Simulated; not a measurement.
A run of the program is set up as follows.

Contents of input.yaml:

```yaml
crystal:
  lattice:
    - [2.2219760738, 1.2828584843, 7.2598916063]
    - [-2.2219760738, 1.2828584843, 7.2598916063]
    - [0.0, -2.5657169687, 7.2598916063]
  atoms:
    - { symbol: Pb, position: [0.258288, 0.258288, 0.258288] }
    - { symbol: Pb, position: [0.741712, 0.741712, 0.741712] }
    - { symbol: Te, position: [0.5, 0.5, 0.5] }
    - { symbol: S, position: [0.0, 0.0, 0.0] }
kpoints:
  mp_grid: { grid: [7, 7, 7] }
scf:
  occupations: { method: fermi_dirac, width: 0.05 }
hamiltonian:
  xc: pbesol
  pseudopotentials: { kind: all_electron, lapw: { basis_error: 0.002 } }
output:
  forces: true
  stress: true
relax:
  f_tol: 0.02
  max_steps: 60
  cell: { p_target: 30 }
```

Potentials or basis: all-electron LAPW, scalar-relativistic.

Run with:

```sh
$ dft run input.yaml --threads 2 --pin off --max-ram 8192MiB --backend cpu --events-out ev --progress --plain --runs-dir out
```

Problem. What does it give for the relaxed cell?

Solution. a = 4.816 Å, b = 4.816 Å, c = 4.816 Å, α = 59.95°, β = 59.95°, γ = 59.95°.

Problem. Predict the space group after relaxing (to 0.05 Å).

Solution. Fm-3m (No. 225).

Forces on the atoms (eV/Å):
```
Pb   0.000  0.000 -0.004
Pb   0.000  0.000  0.004
Te   0.000  0.000  0.000
S    0.000  0.000  0.000
```

 Spin-orbit coupling is left out, which matters for the levels of Pb, Te.

The PBEsol cell relaxation behind this (4 atoms in its input) took 4.9 min on 2 threads of Arm Neoverse V2, with a peak memory of 0.61 GiB. The host was shared with other jobs. The program was a development build.
